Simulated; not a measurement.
# TiSi2: response to strain

Aim: deform TiSi2 (equal xx and yy strain of -1 %) and compute stress, forces and field gradients with LAPW, PAW and all-electron datasets made for the crystal.

Method: DFT PBE, scalar-relativistic.

## Step 1: The structure to begin with

Symmetry: Fddd, No. 70, orthorhombic system. Conventional cell: a = 4.773 Å, b = 8.236 Å, c = 8.523 Å, α = 90.00°, β = 90.00°, γ = 90.00°. Ti (site symmetry 222) has 10 Si at 2.54 to 2.75 Å as nearest neighbours. Si (site symmetry 2) has 5 Ti at 2.54 to 2.75 Å and 5 Si at 2.54 to 2.75 Å as nearest neighbours.

As a file:

```
Ti Si
1.0
     0.00000    4.11800    4.26150
     2.38650    0.00000    4.26150
     2.38650    4.11800    0.00000
Ti Si
2 4
Direct
  0.75000 0.75000 0.75000
  0.50000 0.50000 0.50000
  0.08300 0.41700 0.08300
  0.41700 0.08300 0.41700
  0.16700 0.83300 0.16700
  0.83300 0.16700 0.83300
```

Atoms are numbered in the order of the input: Ti1, Ti2, Si3, Si4, Si5, Si6.

## Step 2: After the deformation

Space group Fddd before, Fddd after.

## Step 3: LAPW, all electrons

Contents of input.yaml:

```yaml
crystal:
  lattice:
    - [0.0, 4.07682, 4.2615]
    - [2.362635, 0.0, 4.2615]
    - [2.362635, 4.07682, 0.0]
  atoms:
    - { symbol: Ti, position: [0.75, 0.75, 0.75] }
    - { symbol: Ti, position: [0.5, 0.5, 0.5] }
    - { symbol: Si, position: [0.083, 0.417, 0.083] }
    - { symbol: Si, position: [0.417, 0.083, 0.417] }
    - { symbol: Si, position: [0.167, 0.833, 0.167] }
    - { symbol: Si, position: [0.833, 0.167, 0.833] }
kpoints:
  mp_grid: { grid: [8, 8, 8] }
  band_path:
    path:
      - [0.0, 0.0, 0.0]
      - [0.5, 0.0, 0.5]
      - [1.0, 0.5, 0.5]
      - [0.5, 0.5, 0.0]
      - [0.0, 0.0, 0.0]
      - [0.0, 0.4108071396, 0.4108071396]
      - [1.0, 0.5891928604, 0.5891928604]
      - [1.0, 0.5, 0.5]
      - [0.5, 0.0, 0.5]
    npoints: 5
scf:
  occupations: { method: fermi_dirac, width: 0.08 }
hamiltonian:
  xc: pbe
  pseudopotentials: { kind: all_electron, lapw: { basis_error: 0.0005 } }
output:
  forces: true
  stress: true
  eigenvalues: true
```

Launch:

```console
$ dft run input.yaml --threads 2 --pin off --max-ram 6144MiB --backend cpu --events-out ev --progress --plain --runs-dir out
```

Log, cut to the lines that bear on the results:

```text
LAPW: plane waves up to 8.314 Å⁻¹, error target 5.0e-4 eV per atom; small_component_spin mean_spin; Si in spheres of 1.144 Å, 12 of its electrons in bands, Dirac shells []; Ti in spheres of 1.384 Å, 12 of its electrons in bands, Dirac shells []
[...]
Pseudopotentials: kind: all_electron
Pseudopotential: Ti, LAPW, valence charge 12, Koelling and Harmon's equation, gaussian nucleus
Pseudopotential: Si, LAPW, valence charge 12, Koelling and Harmon's equation, gaussian nucleus
Functional definition: PBE
[...]
Crystal: 6 atoms, lattice volume = 82.094 Å³
Basis set: ecut = 263.3507875755178 eV, 807 PW (Γ), FFT grids on a1−a2, a2, a3, exchange–correlation at level 2
Bands: 44, of which v1, the nominal top of the filled ones, is band 36 counted from 1 (35 counted from 0)
Symmetry: 8 space group operations
Space group: Fddd (ITA 70), of the structure as read, at distance tolerance 4.3e-5 Å
k-points: 95 of 512
[...]
SCF iter   1: F=—  HF=-78039.483068 eV  |F-HF|=—  |Δ(HF+E_count)|=         —  Δρ=2.72e-2  dr2=7.27e-1  ethr=1.01e-3  ⟨swp⟩=2.1  Hψ=28533  notcnv=0
[...]
the basis was enlarged: its passes take 855.7 KiB over the memory plan, 2 of 2 planned eigensolver slots
[...]
SCF iter   8: F=-78039.047226 eV  HF=-78039.047226 eV  |F-HF|=2.93e-8  |Δ(HF+E_count)|=   2.27e-7  Δρ=8.24e-6  dr2=5.07e-8  ethr=1.46e-9  ⟨swp⟩=2.6  Hψ=11838  notcnv=0
[...]
NSCF: frozen V_eff on 41 k-points
SCF converged after 8 iterations
Free energy (F): -78039.047226 eV
[...]
E sigma→0 (E₀):  -78039.025818 eV
Entropy (-TS):   -0.042815 eV (-7.136 meV/atom)
Fermi energy:    14.361628 eV
[...]
--- Forces (eV/Å), atoms counted from 1 ---
  atom   1  Ti     0.00000000     0.00000000     0.00000000
  atom   2  Ti     0.00000000    -0.00000000    -0.00000000
  atom   3  Si     0.00000000     0.22343607     0.00000000
  atom   4  Si     0.00000000    -0.22343607     0.00000000
  atom   5  Si     0.00000000    -0.22343607    -0.00000000
  atom   6  Si     0.00000000     0.22343607    -0.00000000
[...]
--- Stress (GPa, compression-positive) ---
        6.825307      -0.000000      -0.000000
       -0.000000       5.807640       0.000000
       -0.000000       0.000000       3.138017
  P = ⅓ Tr σ = 5.2570 GPa (52.570 kbar)
--- Band table (eV; the first three rows and the last of 95) ---
[...]
```

It took 48 s on 2 threads of Arm Neoverse V2, shared host; peak memory 0.92 GiB.

This run gives: pressure 5.26 GPa; no gap; largest force 0.223 eV/Å.

## Step 4: Frozen-core PAW

Contents of input.yaml:

```yaml
crystal:
  lattice:
    - [0.0, 4.07682, 4.2615]
    - [2.362635, 0.0, 4.2615]
    - [2.362635, 4.07682, 0.0]
  atoms:
    - { symbol: Ti, position: [0.75, 0.75, 0.75] }
    - { symbol: Ti, position: [0.5, 0.5, 0.5] }
    - { symbol: Si, position: [0.083, 0.417, 0.083] }
    - { symbol: Si, position: [0.417, 0.083, 0.417] }
    - { symbol: Si, position: [0.167, 0.833, 0.167] }
    - { symbol: Si, position: [0.833, 0.167, 0.833] }
kpoints:
  mp_grid: { grid: [8, 8, 8] }
scf:
  occupations: { method: fermi_dirac, width: 0.08 }
hamiltonian:
  xc: pbe
  pseudopotentials: { kind: paw }
output:
  forces: true
  stress: true
  eigenvalues: true
  efg: { contact_densities: true }
```

Launch:

```console
$ dft run input.yaml --threads 2 --pin off --max-ram 6144MiB --backend cpu --events-out ev --progress --plain --runs-dir out
```

Log:

```text
Engine: dft
Pseudopotentials: kind: paw
Pseudopotential: Ti, paw, valence charge 12, recommended cutoff 420 eV (normal)
Pseudopotential: Si, paw, valence charge 4, recommended cutoff 420 eV (normal)
[... 1 set-up line as earlier in the session ...]
  parameter kappa = 0.804
  parameter beta = 0.06672455060314922
  exchange = pbe_x(kappa = kappa, mu = beta*pi^2/3)
  correlation = pbe_c(beta = beta)
Crystal: 6 atoms, lattice volume = 82.094 Å³
Basis set: ecut = 420 eV, 1593 PW (Γ), exchange–correlation on 80×72×64 points (8 copies of the dense FFT grid, shifted against one another)
Bands: 26, of which v1, the nominal top of the filled ones, is band 20 counted from 1 (19 counted from 0)
[... 2 set-up lines as earlier in the session ...]
k-points: 95 of 512
Non-local potential: Ti, projectors of the file, l = 0: 3, l = 1: 2, l = 2: 3, l = 3: 1
Non-local potential: Si, projectors of the file, l = 0: 2, l = 1: 2, l = 2: 2
PAW form: soft (Blöchl's): semilocal exchange-correlation on the pseudo side does not see the compensation charge
PAW one-centre angular grid: Ti, 590 points (default); XC on 64 Gauss nodes
PAW one-centre angular grid: Si, 110 points (default); XC on 64 Gauss nodes
Initial density: superposition of atomic densities (neutral atoms: chi_scale 0, normalization atom), corrected by the library's trained network
Initial wavefunctions: pseudopotential atomic-orbital guess
Functional: x = pbe(κ = 0.804, μ = 0.2195149727645171), c = pbe(β = 0.06672455060314922)
SCF iter   1: F=—  HF=-7545.886944 eV  |F-HF|=—  |Δ(HF+E_count)|=         —  Δρ=4.28e-3  dr2=2.25e-2  ethr=1.77e-3  ⟨swp⟩=6.1  Hψ=12343  notcnv=0  defer=2
preconditioner: auto → Kerker (q_TF=auto, 2.420 Å⁻¹)  [metal: Δε(μ)=0.034 eV  Ē_g=6.478 eV  σ=0.080 eV  W_gap=0.11  n_scr=16 (ndim 8)  ℏωp=20.1 eV  f_vac=0.000  D(μ)=2.02/eV (n_scr^D=12)]
SCF iter   2: F=—  HF=-7545.884361 eV  |F-HF|=—  |Δ(HF+E_count)|=   2.58e-3  Δρ=2.06e-3  dr2=4.61e-3  ethr=5.63e-5  ⟨swp⟩=1.2  Hψ=3254  notcnv=0
SCF iter   3: F=—  HF=-7545.883836 eV  |F-HF|=—  |Δ(HF+E_count)|=   5.25e-4  Δρ=5.63e-4  dr2=3.59e-4  ethr=1.15e-5  ⟨swp⟩=2.5  Hψ=3470  notcnv=0
SCF iter   4: F=—  HF=-7545.883772 eV  |F-HF|=—  |Δ(HF+E_count)|=   6.35e-5  Δρ=9.90e-5  dr2=7.39e-6  ethr=8.97e-7  ⟨swp⟩=2.0  Hψ=3469  notcnv=0
SCF iter   5: F=—  HF=-7545.883775 eV  |F-HF|=—  |Δ(HF+E_count)|=   2.51e-6  Δρ=1.78e-5  dr2=1.81e-7  ethr=1.85e-8  ⟨swp⟩=2.1  Hψ=3486  notcnv=0
SCF iter   6: F=-7545.883775 eV  HF=-7545.883775 eV  |F-HF|=3.09e-9  |Δ(HF+E_count)|=   1.81e-8  Δρ=2.33e-6  dr2=4.90e-9  ethr=2.50e-10  ⟨swp⟩=5.6  Hψ=9851  notcnv=0
SCF 1 converged in 6 iterations: F = -7545.883775 eV  dr2 = 4.90e-9
SCF converged after 6 iterations
Free energy (F): -7545.883775 eV
Harris-Foulkes:  -7545.883775 eV  (|F-HF|=3.09e-9)
Internal energy: -7545.840946 eV  (E = F + TS)
E sigma→0 (E₀):  -7545.862360 eV
Entropy (-TS):   -0.042829 eV (-7.138 meV/atom)
Fermi energy:    12.982187 eV
--- Per-component energies (eV) ---
  E_band       = -200.281761
  E_kinetic    = 723.267686
  E_local      = -2004.861432  (includes V_loc(G=0)·N_el)
  E_nonlocal   = 117.428240
  E_hartree    = 879.908128
  E_xc         = -424.860798
  E_vxc        = -443.349030  (∫ρ·V_xc dr)
  E_paw        = -4146.585903  (= ΣΔE_a)
  E_vpaw       = -352.580686  (= ΣTr[D̂ρ^β])
  E_aug_tail   = 0.000237  (compensation charges beyond the density's cutoff)
  E_ewald      = -2690.137103
  E_smearing   = -0.042829  (= −TS)
  E_closure    = -0.000000  (closes the sum)
  Σ components = -7545.883775   (vs F -7545.883775, Δ=0.00e0)
--- Forces (eV/Å), atoms counted from 1 ---
  atom   1  Ti     0.00000000     0.00000000     0.00000000
  atom   2  Ti     0.00000000    -0.00000000    -0.00000000
  atom   3  Si     0.00000000     0.22351549    -0.00000000
  atom   4  Si     0.00000000    -0.22351549    -0.00000000
  atom   5  Si     0.00000000    -0.22351549     0.00000000
  atom   6  Si     0.00000000     0.22351549     0.00000000
  max |Σ_I F_I| component: 2.78e-17 eV/Å
--- Stress (GPa, compression-positive) ---
        6.824754      -0.000000      -0.000000
       -0.000000       5.821913       0.000000
       -0.000000       0.000000       3.145030
  P = ⅓ Tr σ = 5.2639 GPa (52.639 kbar)
--- PAW observables at the nuclei: V_zz in 10²¹ V/m², potentials from the cell's mean, atoms counted from 1 ---
  atom   1  Ti V_zz =    +0.859689   η = 0.2453   by run symmetry: allowed
            electrostatic potential = -2532.333249 V   contact ρ = 56782.382758 e/Å³
  atom   2  Ti V_zz =    +0.859689   η = 0.2453   by run symmetry: allowed
            electrostatic potential = -2532.333249 V   contact ρ = 56782.382758 e/Å³
  atom   3  Si V_zz =    -3.253109   η = 0.3129   by run symmetry: allowed
            electrostatic potential = -1365.063681 V   contact ρ = 12812.642037 e/Å³
  atom   4  Si V_zz =    -3.253109   η = 0.3129   by run symmetry: allowed
            electrostatic potential = -1365.063681 V   contact ρ = 12812.642037 e/Å³
  atom   5  Si V_zz =    -3.253109   η = 0.3129   by run symmetry: allowed
            electrostatic potential = -1365.063681 V   contact ρ = 12812.642037 e/Å³
  atom   6  Si V_zz =    -3.253109   η = 0.3129   by run symmetry: allowed
            electrostatic potential = -1365.063681 V   contact ρ = 12812.642037 e/Å³
--- Band table (eV; the first three rows and the last of 95) ---
  k-point 0: bands = ["-43.1855", "-43.1541", "-19.6049", "-19.5683", "-19.4936", "-19.4780", "-19.4665", "-19.4474", "0.2536", "6.0033", "7.3460", "7.5072", "8.0534", "9.0494", "9.2415", "10.2457", "10.6501", "11.0739", "11.2868", "11.4892", "12.0148", "15.0246", "16.3111", "16.3693", "16.3852", "16.5341"]
  k-point 1: bands = ["-43.1845", "-43.1550", "-19.6038", "-19.5684", "-19.4984", "-19.4781", "-19.4650", "-19.4476", "0.4231", "5.8351", "6.5929", "7.3708", "8.3426", "9.1401", "9.4881", "10.2686", "10.6304", "11.0071", "11.5573", "11.7488", "11.9946", "14.8505", "16.0527", "16.1672", "16.3078", "16.4945"]
  k-point 2: bands = ["-43.1820", "-43.1574", "-19.6021", "-19.5670", "-19.5112", "-19.4771", "-19.4626", "-19.4475", "0.9163", "5.3561", "5.5616", "7.2093", "8.1637", "8.9814", "9.9123", "10.1624", "11.1752", "11.5515", "11.7463", "11.9656", "12.6030", "14.3952", "15.6984", "15.7614", "15.9615", "16.0332"]
  k-point 94: bands = ["-43.1696", "-43.1696", "-19.5443", "-19.5443", "-19.5409", "-19.5409", "-19.4500", "-19.4500", "2.1964", "2.1964", "7.9245", "7.9245", "8.1471", "8.1471", "9.8997", "9.8997", "11.3947", "11.3947", "11.9203", "11.9203", "13.7052", "13.7052", "16.2975", "16.2975", "16.4935", "16.4935"]
```

Wall time 6 s (2 threads of Arm Neoverse V2, shared host); peak memory 0.49 GiB.

This run gives: pressure 5.26 GPa; no gap; largest force 0.224 eV/Å; Vzz Ti1 0.86 (η = 0.25), Si3 -3.25 (η = 0.31) (10²¹ V/m²).

## Step 5: Datasets made for this crystal

input.yaml: that of step 4 with these lines changed.

```diff
@@ -18,3 +18,3 @@
   xc: pbe
-  pseudopotentials: { kind: paw }
+  pseudopotentials: { kind: all_electron, datasets: crystal }
 output:
```

Launch:

```console
$ dft run input.yaml --threads 2 --pin off --max-ram 6144MiB --backend cpu --events-out ev --progress --plain --runs-dir out
```

Log:

```text
hamiltonian.pseudopotentials.datasets: crystal makes datasets for this crystal and solves the spheres of its atoms anew in each pass: cutoff 280.0 eV, the density's 1120.0 eV; for an error of 0.50 meV an atom under PBE, 3.0 meV for the cell; an energy difference from a run of another recipe may be off by several times the error for the cell, under r2SCAN by more, where some 0.1 meV an atom stays at smaller errors; Si in spheres of 1.148 Å, 4 of its electrons in bands, 8 on its site; Ti in spheres of 1.376 Å, 4 of its electrons in bands, 8 on its site; only band paths and densities of states list, in semicore columns, the levels of the semicore shells that are solved separately: 2s of Si, 2p of Si, 3s of Ti, 3p of Ti
[... 2 set-up lines as earlier in the session ...]
Pseudopotential: Ti, paw, valence charge 12, recommended cutoff 280 eV (normal), Koelling and Harmon's equation, gaussian nucleus
Pseudopotential: Si, paw, valence charge 12, recommended cutoff 280 eV (normal), Koelling and Harmon's equation, gaussian nucleus
[... 5 set-up lines as earlier in the session ...]
Crystal: 6 atoms, lattice volume = 82.094 Å³
Basis set: ecut = 280 eV, 875 PW (Γ), exchange–correlation on 72×54×54 points (8 copies of the dense FFT grid, shifted against one another)
Bands: 18, of which v1, the nominal top of the filled ones, is band 12 counted from 1 (11 counted from 0)
[... 2 set-up lines as earlier in the session ...]
k-points: 95 of 512
Non-local potential: Ti, projectors of the file, l = 0: 1, l = 1: 1, l = 2: 2
Non-local potential: Si, projectors of the file, l = 0: 1, l = 1: 1
[... 1 set-up line as earlier in the session ...]
PAW one-centre angular grid: Ti, 590 points (default); XC on its mesh's 1951 points in the sphere
PAW one-centre angular grid: Si, 110 points (default); XC on its mesh's 1941 points in the sphere
Initial density: superposition of atomic densities (neutral atoms: chi_scale 0, normalization atom)
[... 2 set-up lines as earlier in the session ...]
iter 1 solved again at ethr=4.81e-3 eV; its pass at ethr=1.00e-1 eV (dr2=1.15e0 eV) is discarded
SCF iter   1: F=—  HF=-78039.385172 eV  |F-HF|=—  |Δ(HF+E_count)|=         —  Δρ=3.71e-2  dr2=1.11e0  ethr=4.81e-3  ⟨swp⟩=3.8  Hψ=11848  notcnv=0
preconditioner: auto → Kerker (q_TF=auto, 2.223 Å⁻¹)  [metal: Δε(μ)=0.019 eV  Ē_g=6.626 eV  σ=0.080 eV  W_gap=0.06  n_scr=16 (ndim 8)  ℏωp=20.1 eV  f_vac=0.000  D(μ)=1.86/eV (n_scr^D=12)]
SCF iter   2: F=—  HF=-78039.183338 eV  |F-HF|=—  |Δ(HF+E_count)|=   2.02e-1  Δρ=2.08e-2  dr2=4.37e-1  ethr=4.63e-3  ⟨swp⟩=2.1  Hψ=3427  notcnv=0
iter 3 solved again at ethr=1.81e-4 eV; its pass at ethr=1.82e-3 eV (dr2=4.34e-2 eV) is discarded
SCF iter   3: F=—  HF=-78039.058158 eV  |F-HF|=—  |Δ(HF+E_count)|=   1.25e-1  Δρ=7.33e-3  dr2=4.11e-2  ethr=1.81e-4  ⟨swp⟩=3.8  Hψ=8188  notcnv=0  defer=13
SCF iter   4: F=—  HF=-78039.049050 eV  |F-HF|=—  |Δ(HF+E_count)|=   9.11e-3  Δρ=2.62e-3  dr2=5.09e-3  ethr=1.71e-4  ⟨swp⟩=3.1  Hψ=3688  notcnv=0  defer=5
SCF iter   5: F=—  HF=-78039.047996 eV  |F-HF|=—  |Δ(HF+E_count)|=   1.05e-3  Δρ=1.48e-3  dr2=3.08e-3  ethr=2.12e-5  ⟨swp⟩=3.8  Hψ=3732  notcnv=0  defer=4
SCF iter   6: F=—  HF=-78039.047435 eV  |F-HF|=—  |Δ(HF+E_count)|=   5.61e-4  Δρ=1.41e-4  dr2=1.79e-5  ethr=1.29e-5  ⟨swp⟩=3.3  Hψ=4235  notcnv=0  defer=2
SCF iter   7: F=—  HF=-78039.047454 eV  |F-HF|=—  |Δ(HF+E_count)|=   1.90e-5  Δρ=1.09e-4  dr2=1.87e-5  ethr=7.45e-8  ⟨swp⟩=4.3  Hψ=5942  notcnv=0
SCF iter   8: F=—  HF=-78039.047451 eV  |F-HF|=—  |Δ(HF+E_count)|=   3.06e-6  Δρ=3.95e-5  dr2=2.52e-6  ethr=7.45e-8  ⟨swp⟩=2.1  Hψ=2937  notcnv=0
SCF iter   9: F=-78039.047451 eV  HF=-78039.047451 eV  |F-HF|=2.14e-8  |Δ(HF+E_count)|=   1.63e-7  Δρ=6.95e-6  dr2=3.23e-8  ethr=1.05e-8  ⟨swp⟩=3.9  Hψ=3802  notcnv=0
SCF 1 converged in 9 iterations: F = -78039.047451 eV  dr2 = 3.23e-8
  Residual-converged pass: ⟨swp⟩=5.2  Hψ=5946  notcnv=0  max |occ|·‖R‖ = 6.5e-6 eV (tolerance 6.7e-6 eV)  dr2=3.19e-8  dr2_onsite=5.10e-8  max |Δocc| = 1.9e-8
SCF converged after 9 iterations
Free energy (F): -78039.047451 eV
Harris-Foulkes:  -78039.047451 eV  (|F-HF|=2.14e-8)
Internal energy: -78039.004636 eV  (E = F + TS)
E sigma→0 (E₀):  -78039.026043 eV
Entropy (-TS):   -0.042815 eV (-7.136 meV/atom)
Past the cutoff: the bands carry plane waves up to 1.75 times it, of which those up to 1.5 times it add -0.000112 eV an atom, each by itself; the spheres take 0.000033 eV an atom off the energy for waves past 1.75 times it
By the cutoff:   a pressure is off by up to 0.005 GPa (1.2 times the spheres' own share and the shells' term, over an atom's volume, and 0.004 GPa: a bound that held against runs at twice the plane waves)
Past the cutoffs: a stress includes 0.0034 GPa for waves and charges beyond them, in addition to the slope of what the spheres take
In the spheres:  the bands' charges fall short by 1.5e-7 e at most (sound up to 1e-3), those of shells solved beside the bands by 2.6e-6 e (sound up to 5e-4)
Fermi energy:    14.361648 eV
--- Per-component energies (eV) ---
  The terms above E_closure are by the made datasets' own strengths, without shells solved beside the bands.
--- Forces (eV/Å), atoms counted from 1 ---
  atom   1  Ti     0.00000000     0.00000000     0.00000000
  atom   2  Ti     0.00000000    -0.00000000    -0.00000000
  atom   3  Si     0.00000000     0.22343568    -0.00000000
  atom   4  Si     0.00000000    -0.22343568    -0.00000000
  atom   5  Si     0.00000000    -0.22343568     0.00000000
  atom   6  Si     0.00000000     0.22343568     0.00000000
  max |Σ_I F_I| component: 5.55e-17 eV/Å
--- Stress (GPa, compression-positive) ---
        6.824228      -0.000000      -0.000000
       -0.000000       5.806086       0.000000
       -0.000000       0.000000       3.138298
  P = ⅓ Tr σ = 5.2562 GPa (52.562 kbar)
  It holds what live shells' own plane waves past their cutoff add
--- PAW observables at the nuclei: V_zz in 10²¹ V/m², potentials from the cell's mean, atoms counted from 1 ---
  atom   1  Ti V_zz =    +0.839543   η = 0.2922   by run symmetry: allowed
            electrostatic potential = -2532.246466 V   contact ρ = 56829.789071 e/Å³
  atom   2  Ti V_zz =    +0.839543   η = 0.2922   by run symmetry: allowed
            electrostatic potential = -2532.246466 V   contact ρ = 56829.789071 e/Å³
  atom   3  Si V_zz =    -3.248653   η = 0.3229   by run symmetry: allowed
            electrostatic potential = -1364.880076 V   contact ρ = 12821.626768 e/Å³
  atom   4  Si V_zz =    -3.248653   η = 0.3229   by run symmetry: allowed
            electrostatic potential = -1364.880076 V   contact ρ = 12821.626768 e/Å³
  atom   5  Si V_zz =    -3.248653   η = 0.3229   by run symmetry: allowed
            electrostatic potential = -1364.880076 V   contact ρ = 12821.626768 e/Å³
  atom   6  Si V_zz =    -3.248653   η = 0.3229   by run symmetry: allowed
            electrostatic potential = -1364.880076 V   contact ρ = 12821.626768 e/Å³
--- Band table (eV; the first three rows and the last of 95) ---
  k-point 0: bands = ["1.6327", "7.3799", "8.7243", "8.8857", "9.4330", "10.4272", "10.6185", "11.6233", "12.0293", "12.4533", "12.6655", "12.8675", "13.3943", "16.4039", "17.6902", "17.7512"]
  k-point 1: bands = ["1.8022", "7.2120", "7.9712", "8.7486", "9.7216", "10.5180", "10.8660", "11.6473", "12.0083", "12.3864", "12.9358", "13.1279", "13.3740", "16.2299", "17.4315", "17.5459"]
  k-point 2: bands = ["2.2952", "6.7341", "6.9390", "8.5865", "9.5423", "10.3600", "11.2910", "11.5408", "12.5538", "12.9309", "13.1252", "13.3443", "13.9824", "15.7746", "17.0773", "17.1404"]
  k-point 94: bands = ["3.5749", "3.5749", "9.3025", "9.3025", "9.5250", "9.5250", "11.2776", "11.2776", "12.7732", "12.7732", "13.2994", "13.2994", "15.0852", "15.0852", "17.6766", "17.6766"]
```

Run time: 17 s. Hardware: 2 threads of Arm Neoverse V2, shared host; peak memory 0.97 GiB.

Result: pressure 5.26 GPa; no gap; largest force 0.223 eV/Å; Vzz Ti1 0.84 (η = 0.29), Si3 -3.25 (η = 0.32) (10²¹ V/m²).

## Step 6: Side by side

Stress (GPa, compression positive):

```tsv
method	xx	yy	zz	yz	xz	xy
LAPW	6.83	5.81	3.14	0.00	0.00	0.00
PAW	6.82	5.82	3.15	0.00	0.00	0.00
crystal datasets	6.82	5.81	3.14	0.00	0.00	0.00
```

Forces (eV/Å):

```tsv
atom	LAPW x	LAPW y	LAPW z	PAW x	PAW y	PAW z	crystal datasets x	crystal datasets y	crystal datasets z
Ti1	0.000	0.000	0.000	0.000	0.000	0.000	0.000	0.000	0.000
Ti2	0.000	0.000	0.000	0.000	0.000	0.000	0.000	0.000	0.000
Si3	0.000	0.223	0.000	0.000	0.224	0.000	0.000	0.223	0.000
Si4	0.000	-0.223	0.000	0.000	-0.224	0.000	0.000	-0.223	0.000
Si5	0.000	-0.223	0.000	0.000	-0.224	0.000	0.000	-0.223	0.000
Si6	0.000	0.223	0.000	0.000	0.224	0.000	0.000	0.223	0.000
```

```
          method  pressure (GPa)  largest force (eV/Å)  Vzz Ti1 (10²¹ V/m²)  Vzz Si3 (10²¹ V/m²)  SCF cycles, all passes
            LAPW            5.26                 0.223                    –                    –                       8
             PAW            5.26                 0.224                 0.86                -3.25                       6
crystal datasets            5.26                 0.223                 0.84                -3.25                       9
```

## Step 7: What came out

| quantity | value |
| --- | --- |
| pressure | LAPW 5.26, PAW 5.26, crystal datasets 5.26 GPa |
| largest shear or deviatoric stress (LAPW) | 2.12 GPa |

In words: The largest part of the stress beyond the pressure is 2.12 GPa in size, in the zz component; the atoms are carried along and not relaxed. No run of the undeformed cell stands beside it, so the pressure holds what the given cell had before the change. Crystal datasets: stress within 0.01 GPa of LAPW, forces within 1 meV/Å.
